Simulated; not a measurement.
# HfS3: energy landscapes, part 2 of 2

This session takes HfS3 and sets out to see what random moves of the atoms cost and measure how stiffly atom 7 (S) is held.

DFT r2SCAN, scalar-relativistic, plane waves, PAW.

**9. At x = 0.160 Å**

input.yaml reads:

```yaml
crystal:
  lattice:
    - [5.1425272491, 0.0, 0.0033697374]
    - [0.0, 3.6087045228, 0.0]
    - [-1.2019162146, 0.0, 9.1474293058]
  atoms:
    - { symbol: Hf, position: [0.2850355743, 0.75, 0.6507879924] }
    - { symbol: Hf, position: [0.7149644257, 0.25, 0.3492120076] }
    - { symbol: S, position: [0.8770426052, 0.75, 0.1792160723] }
    - { symbol: S, position: [0.1229573948, 0.25, 0.8207839277] }
    - { symbol: S, position: [0.2379598265, 0.25, 0.4483650177] }
    - { symbol: S, position: [0.7620401735, 0.75, 0.5516349823] }
    - { symbol: S, position: [0.5488621613, 0.2186488366, 0.8205450189] }
    - { symbol: S, position: [0.4731362335, 0.75, 0.1794468773] }
basis:
  ecutwfc: 500
kpoints:
  mp_grid: { grid: [6, 8, 4] }
hamiltonian:
  xc: r2scan
scf:
  occupations: { method: gaussian, width: 0.05 }
output:
  forces: true
  stress: true
  eigenvalues: true
  write_density: true
  write_potential: true
  elf: true
  volumetric_format: npy
```

On the command line:

```
$ dft run input.yaml --threads 2 --pin off --max-ram 5120MiB --backend cpu --events-out ev --progress --plain --runs-dir out
```

Standard output:

```text
Warning: RAYON_NUM_THREADS=2 ignored (pool sized by the plan → 2); use --threads N
Engine: dft, x86_64-unknown-linux-gnu
Pseudopotentials: kind: paw
Pseudopotential: Hf, paw, valence charge 26, recommended cutoff 500 eV (meta_gga), Hf.paw
Pseudopotential: S, paw, valence charge 6, recommended cutoff 500 eV (meta_gga), S.paw
Functional definition: r2SCAN
  parameter k0 = 0.174
  parameter k1 = 0.065
  parameter a1 = 4.9479
  exchange = r2scan_x(k0 = k0, k1 = k1, a1 = a1)
  correlation = r2scan_c
Crystal: 8 atoms, lattice volume = 169.771 Å³
Basis set: ecut = 500 eV, 4329 PW (Γ), exchange–correlation on 160×108×288 points (64 copies of the dense FFT grid, shifted against one another)
Bands: 53, of which v1, the nominal top of the filled ones, is band 44 counted from 1 (43 counted from 0)
Symmetry: 1 space group operations
Space group: P1 (ITA 1), of the structure as read, at distance tolerance 5.5e-5 Å
k-points: 100 of 192 (time reversal used)
Non-local potential: Hf, projectors of the file, l = 0: 3, l = 1: 2, l = 2: 2, l = 3: 3
Non-local potential: S, projectors of the file, l = 0: 2, l = 1: 2, l = 2: 2
PAW form: soft (Blöchl's): semilocal exchange-correlation on the pseudo side does not see the compensation charge
PAW frozen core: Hf, regenerated for the run's functional (the file was generated under x = pbe(κ = 0.804, μ = 0.2195149727645171), c = pbe(β = 0.06672455060314922))
PAW frozen core: S, regenerated for the run's functional (the file was generated under x = pbe(κ = 0.804, μ = 0.2195149727645171), c = pbe(β = 0.06672455060314922))
PAW one-centre angular grid: Hf, 974 points (default); XC on 160 Gauss nodes
PAW one-centre angular grid: S, 302 points (default); XC on 160 Gauss nodes
Initial density: superposition of atomic densities (neutral atoms: chi_scale 0, normalization atom), corrected by the library's trained network
Initial wavefunctions: pseudopotential atomic-orbital guess
Functional: x = r2scan, c = r2scan; τ floored in thin density (d = 2e-4 eV/Å³)
SCF iter   1: F=—  HF=-36911.776208 eV  |F-HF|=—  |Δ(HF+E_count)|=         —  Δρ=6.95e-3  dr2=6.56e-2  dr2_τ=1.57e-1  ethr=1.77e-3  ⟨swp⟩=6.1  Hψ=20844  notcnv=0  defer=6
preconditioner: auto → Resta (q_TF=auto, 2.445 Å⁻¹)  ε∞=5.0  [insulator: Δε(μ)=1.368 eV  Ē_g=12.100 eV  σ=0.050 eV  W_gap=1.00  n_scr=40 (ndim 8)  ℏωp=24.2 eV  f_vac=0.071  D(μ)=0.00/eV (n_scr^D=0)  ε∞_Penn≈5.0]
SCF iter   2: F=—  HF=-36911.877265 eV  |F-HF|=—  |Δ(HF+E_count)|=   1.01e-1  Δρ=4.18e-3  dr2=3.25e-2  dr2_τ=2.24e-3  ethr=7.46e-5  ⟨swp⟩=2.0  Hψ=11098  notcnv=0  defer=303
SCF iter   3: F=—  HF=-36911.874707 eV  |F-HF|=—  |Δ(HF+E_count)|=   2.56e-3  Δρ=2.50e-3  dr2=7.82e-3  dr2_τ=6.55e-4  ethr=3.69e-5  ⟨swp⟩=2.0  Hψ=8193  notcnv=0  defer=303
SCF iter   4: F=—  HF=-36911.876667 eV  |F-HF|=—  |Δ(HF+E_count)|=   1.96e-3  Δρ=8.79e-4  dr2=1.11e-3  dr2_τ=5.08e-5  ethr=8.89e-6  ⟨swp⟩=2.9  Hψ=9335  notcnv=0  defer=303
SCF iter   5: F=—  HF=-36911.876924 eV  |F-HF|=—  |Δ(HF+E_count)|=   2.57e-4  Δρ=1.52e-4  dr2=4.27e-5  dr2_τ=1.80e-6  ethr=1.26e-6  ⟨swp⟩=2.0  Hψ=6639  notcnv=0  defer=303
SCF iter   6: F=—  HF=-36911.877031 eV  |F-HF|=—  |Δ(HF+E_count)|=   1.07e-4  Δρ=3.19e-5  dr2=2.67e-6  dr2_τ=1.98e-7  ethr=4.85e-8  ⟨swp⟩=2.0  Hψ=9419  notcnv=0  defer=303
SCF iter   7: F=—  HF=-36911.877032 eV  |F-HF|=—  |Δ(HF+E_count)|=   8.46e-7  Δρ=1.83e-5  dr2=7.58e-7  dr2_τ=9.94e-8  ethr=3.04e-9  ⟨swp⟩=2.0  Hψ=9405  notcnv=0  defer=303
SCF iter   8: F=-36911.877031 eV  HF=-36911.877031 eV  |F-HF|=6.55e-11  |Δ(HF+E_count)|=   4.64e-7  Δρ=5.44e-6  dr2=7.75e-8  dr2_τ=9.23e-9  ethr=1.14e-10  ⟨swp⟩=12.3  Hψ=41982  notcnv=0
SCF 1 converged in 8 iterations: F = -36911.877031 eV  dr2 = 7.75e-8
SCF converged after 8 iterations
Free energy (F): -36911.877031 eV
Harris-Foulkes:  -36911.877031 eV  (|F-HF|=6.55e-11)
Internal energy: -36911.877031 eV  (E = F + TS)
E sigma→0 (E₀):  -36911.877031 eV
Fermi energy:    8.974318 eV
--- Per-component energies (eV) ---
  E_band       = -471.780875
  E_kinetic    = 1480.539201
  E_local      = -18244.849702  (includes V_loc(G=0)·N_el)
  E_nonlocal   = -2326.860385
  E_hartree    = 8447.680373
  E_xc         = -1116.159884
  E_vxc        = -1151.710340  (∫ρ·V_xc dr)
  E_paw        = -17557.432695  (= ΣΔE_a)
  E_vpaw       = 2820.658004  (= ΣTr[D̂ρ^β])
  E_aug_tail   = 0.000004  (compensation charges beyond the density's cutoff)
  E_vtau       = 55.074051  (kinetic-family band-sum trace: ∫τ·v_τ [+ j·A + Jᵃ·Aᵃ] dr)
  E_ewald      = -7594.778385
  E_core_change = -0.015557  (= ΣΔE_core)
  E_smearing   = -0.000000  (= −TS)
  E_closure    = 0.000000  (closes the sum)
  Σ components = -36911.877031   (vs F -36911.877031, Δ=0.00e0)
--- Forces (eV/Å), atoms counted from 1 ---
  atom   1  Hf     0.30232847    -0.24808535     0.20633276
  atom   2  Hf     0.00931632    -0.00531772    -0.03950187
  atom   3  S     -0.00545890    -0.00088403     0.00342568
  atom   4  S      1.26500446     0.07041145     0.02608852
  atom   5  S     -0.00499087    -0.05819318     0.00509159
  atom   6  S      0.02423677    -0.03024566    -0.04292231
  atom   7  S     -1.60066523     0.28269199    -0.17626814
  atom   8  S      0.01022303    -0.01036947     0.01762191
  max |Σ_I F_I| component: 1.32e-4 eV/Å
--- Stress (GPa, compression-positive) ---
       -2.906424       0.246296      -0.521921
        0.246296      -0.223169       0.627440
       -0.521921       0.627440      -0.116979
  P = ⅓ Tr σ = -1.0822 GPa (-10.822 kbar)
--- Band table (eV; the first three rows and the last of 100) ---
  k-point 0: bands = ["-55.1678", "-55.1132", "-23.2234", "-23.1852", "-23.1209", "-23.0882", "-23.0816", "-23.0235", "-7.3077", "-6.7051", "-4.8457", "-3.8296", "-3.6189", "-3.6020", "-3.5993", "-3.5908", "-3.5831", "-3.5723", "-3.5636", "-3.5557", "-3.5440", "-3.5383", "-3.5336", "-3.5282", "-3.4998", "-3.2573", "-2.2331", "-2.0733", "2.4591", "2.8235", "3.3853", "3.7176", "4.0652", "4.7852", "5.1539", "5.9007", "6.2408", "7.3232", "7.6608", "7.8672", "7.9683", "8.0682", "8.1942", "8.3347", "9.9273", "10.5717", "12.3205", "12.4800", "12.8471", "13.0392", "13.1126", "13.2006", "13.3706"]
  k-point 1: bands = ["-55.1678", "-55.1132", "-23.2234", "-23.1853", "-23.1209", "-23.0882", "-23.0816", "-23.0235", "-7.2951", "-6.7266", "-4.8333", "-3.8298", "-3.6189", "-3.6020", "-3.5993", "-3.5908", "-3.5831", "-3.5723", "-3.5633", "-3.5542", "-3.5441", "-3.5383", "-3.5336", "-3.5282", "-3.4998", "-3.2574", "-2.2334", "-2.0733", "2.5001", "2.8292", "3.0621", "3.7192", "4.4511", "4.7862", "5.1455", "5.9447", "6.2617", "7.1457", "7.5984", "7.8757", "7.9966", "8.0712", "8.1733", "8.3185", "9.8784", "10.6332", "12.3196", "12.4734", "12.8934", "12.9903", "13.1077", "13.1860", "13.3457"]
  k-point 2: bands = ["-55.1678", "-55.1132", "-23.2234", "-23.1853", "-23.1209", "-23.0882", "-23.0816", "-23.0235", "-7.2816", "-6.7488", "-4.8210", "-3.8300", "-3.6189", "-3.6020", "-3.5993", "-3.5908", "-3.5831", "-3.5723", "-3.5631", "-3.5526", "-3.5442", "-3.5383", "-3.5336", "-3.5282", "-3.4998", "-3.2575", "-2.2336", "-2.0732", "2.5915", "2.7931", "2.8404", "3.7193", "4.7357", "4.7875", "5.1384", "6.0460", "6.2829", "6.8675", "7.5978", "7.8710", "8.0065", "8.0692", "8.1549", "8.3103", "9.8448", "10.6771", "12.3186", "12.4655", "12.9359", "12.9934", "13.0677", "13.1627", "13.3330"]
  k-point 99: bands = ["-55.1640", "-55.1094", "-23.2741", "-23.2420", "-23.1868", "-23.1580", "-23.0751", "-23.0126", "-6.7149", "-6.0212", "-3.9426", "-3.9377", "-3.6664", "-3.6144", "-3.5980", "-3.5949", "-3.5877", "-3.5790", "-3.5687", "-3.5675", "-3.5373", "-3.5315", "-3.5306", "-3.5209", "-3.4043", "-3.4025", "-2.8880", "-2.5955", "2.7649", "2.9240", "4.3485", "4.5245", "4.8225", "5.0064", "5.0267", "5.3338", "5.3792", "5.7643", "6.3680", "6.4256", "6.7242", "6.8361", "7.1665", "7.2871", "9.7912", "10.5148", "12.2278", "12.3341", "12.7078", "12.7521", "13.1387", "13.2882", "13.9154"]
```

Run time: 3.3 min. Hardware: 2 threads of Intel Xeon at 2.50GHz (Skylake/Cascade Lake), shared host; peak memory 1.2 GiB.

Density in a lattice plane of the grid's cell (edges 5.14 and 9.23 Å, at 0.219 of the third edge), which holds Hf and S.

Ten even steps from ' ' (0.01 e/Å³) to '@' (30.31 e/Å³):
```
                            
                            
                            
                            
                            
                            
                            
                            
                            
                            
                            
                  ::==::    
                ..++@@++..  
                  ::==::    
                            
                            
                            
                            
                            
                            
```
Columns run along the first of these edges and rows up along the second, over one cell in 14 and 20 even steps from the bottom left corner. Atoms in the plane (fractional): Hf at (0.71, 0.35), S at (0.12, 0.82), S at (0.24, 0.45), S at (0.55, 0.82).

ELF in the same plane.

Ten even steps from '0' (0.00) to '9' (0.94):
```
79984237998301
99987579999505
96257773388417
72146651167317
88875578886116
78852378861003
13211123200000
00255410000000
04788851001100
37766873000000
79601885013211
79867982388851
38989841688861
12554200588840
00000000133200
00000011000011
00000000000000
00000000000000
00000000000000
03420001221000
```
Columns run along the first of these edges and rows up along the second, over one cell in 14 and 20 even steps from the bottom left corner. Atoms in the plane (fractional): Hf at (0.71, 0.35), S at (0.12, 0.82), S at (0.24, 0.45), S at (0.55, 0.82).

Both are smooth fields of the valence electrons: close to the nuclei they are not physical.

Outside the cores ELF peaks at 0.95 beside S, off the lines to its neighbours, 0.9 Å from S; 0.92 on the S–Hf line, 0.9 Å from S; 0.91 in the shell around S, 0.8 Å from S.

**10. x = -0.120 Å**

input.yaml: that of step 9 with these lines changed.

```diff
@@ -12,3 +12,3 @@
     - { symbol: S, position: [0.7620401735, 0.75, 0.5516349823] }
-    - { symbol: S, position: [0.5488621613, 0.2186488366, 0.8205450189] }
+    - { symbol: S, position: [0.5103649704, 0.2735133725, 0.8205592005] }
     - { symbol: S, position: [0.4731362335, 0.75, 0.1794468773] }
@@ -26,5 +26 @@
   eigenvalues: true
-  write_density: true
-  write_potential: true
-  elf: true
-  volumetric_format: npy
```

On the command line:

```
$ dft run input.yaml --threads 2 --pin off --max-ram 5120MiB --backend cpu --events-out ev --progress --plain --runs-dir out
```

Standard output, cut to the lines that bear on the results:

```text
Warning: RAYON_NUM_THREADS=2 ignored (pool sized by the plan → 2); use --threads N
[...]
[... 4 set-up lines as earlier in the session ...]
[...]
Crystal: 8 atoms, lattice volume = 169.771 Å³
Basis set: ecut = 500 eV, 4329 PW (Γ), exchange–correlation on 160×108×288 points (64 copies of the dense FFT grid, shifted against one another)
Bands: 53, of which v1, the nominal top of the filled ones, is band 44 counted from 1 (43 counted from 0)
[... 2 set-up lines as earlier in the session ...]
k-points: 100 of 192 (time reversal used)
[...]
SCF converged after 8 iterations
Free energy (F): -36911.908407 eV
[...]
E sigma→0 (E₀):  -36911.908407 eV
Fermi energy:    9.105531 eV
[...]
--- Forces (eV/Å), atoms counted from 1 ---
  atom   1  Hf    -0.30213091     0.32931168    -0.31883820
  atom   2  Hf    -0.00704093     0.00346649     0.02837881
  atom   3  S      0.00121467    -0.00062050    -0.00145300
  atom   4  S     -1.51958670    -0.16297536    -0.02016969
  atom   5  S      0.00697752     0.05819707    -0.00794121
  atom   6  S     -0.02228170     0.01578010     0.04503101
  atom   7  S      1.84848707    -0.25199198     0.28925919
  atom   8  S     -0.00564922     0.00882208    -0.01430130
[...]
--- Stress (GPa, compression-positive) ---
        2.957261      -0.077795       0.507223
       -0.077795       0.396911      -0.710701
        0.507223      -0.710701       0.306316
  P = ⅓ Tr σ = 1.2202 GPa (12.202 kbar)
--- Band table (eV; the first three rows and the last of 100) ---
[...]
```

Run time: 2.3 min. Hardware: 2 threads of Intel Xeon at 2.50GHz (Skylake/Cascade Lake), shared host; peak memory 1.2 GiB.

**11. The scan collected**

Collected from the runs (energy zero: the undisturbed cell):

```csv
x (Å),ΔE (meV/cell),force on the moved atoms (eV/Å),pressure (GPa),gap on the mesh (eV)
-0.200,251.6,2.717,2.3,1.41
-0.120,84.8,1.485,1.2,1.44
0.000,0.0,-0.001,0.0,1.48
0.160,116.1,-1.332,-1.1,1.28
```

**12. What came out**

The summary covers parts 1 to 2.

| quantity | value |
| --- | --- |
| costliest cell (random displacements) | 420.3 meV/atom at an rms move of 0.198 Å |
| force constant along x, from the points at -0.120, 0 and 0.160 Å (one-atom displacement scan) | 10.64 eV/Å² |

In words: Random displacements: the cost runs from 77.6 to 420.3 meV/atom. Energy over the square of the rms move lies between 10.7 and 30.3 eV/Å² per atom; a harmonic solid under isotropic random moves would keep it roughly constant, while strain and close contacts change it. The gap on the mesh stays between 1.02 and 1.48 eV. One-atom displacement scan: near the site the force constant is 10.64 eV/Å²; for the mass of S against a rigid frame that is a vibration of about 300 cm⁻¹. The step of 0.16 Å is wide, so anharmonic terms mix in. The undisturbed cell stays the lowest of the sampled points. The gap on the mesh stays between 1.28 and 1.48 eV. These runs have no spin-orbit coupling; with Hf it would split and shift bands. Layers here are held mostly by dispersion, which this level lacks, so their spacing and the stiffness across them are unreliable there.
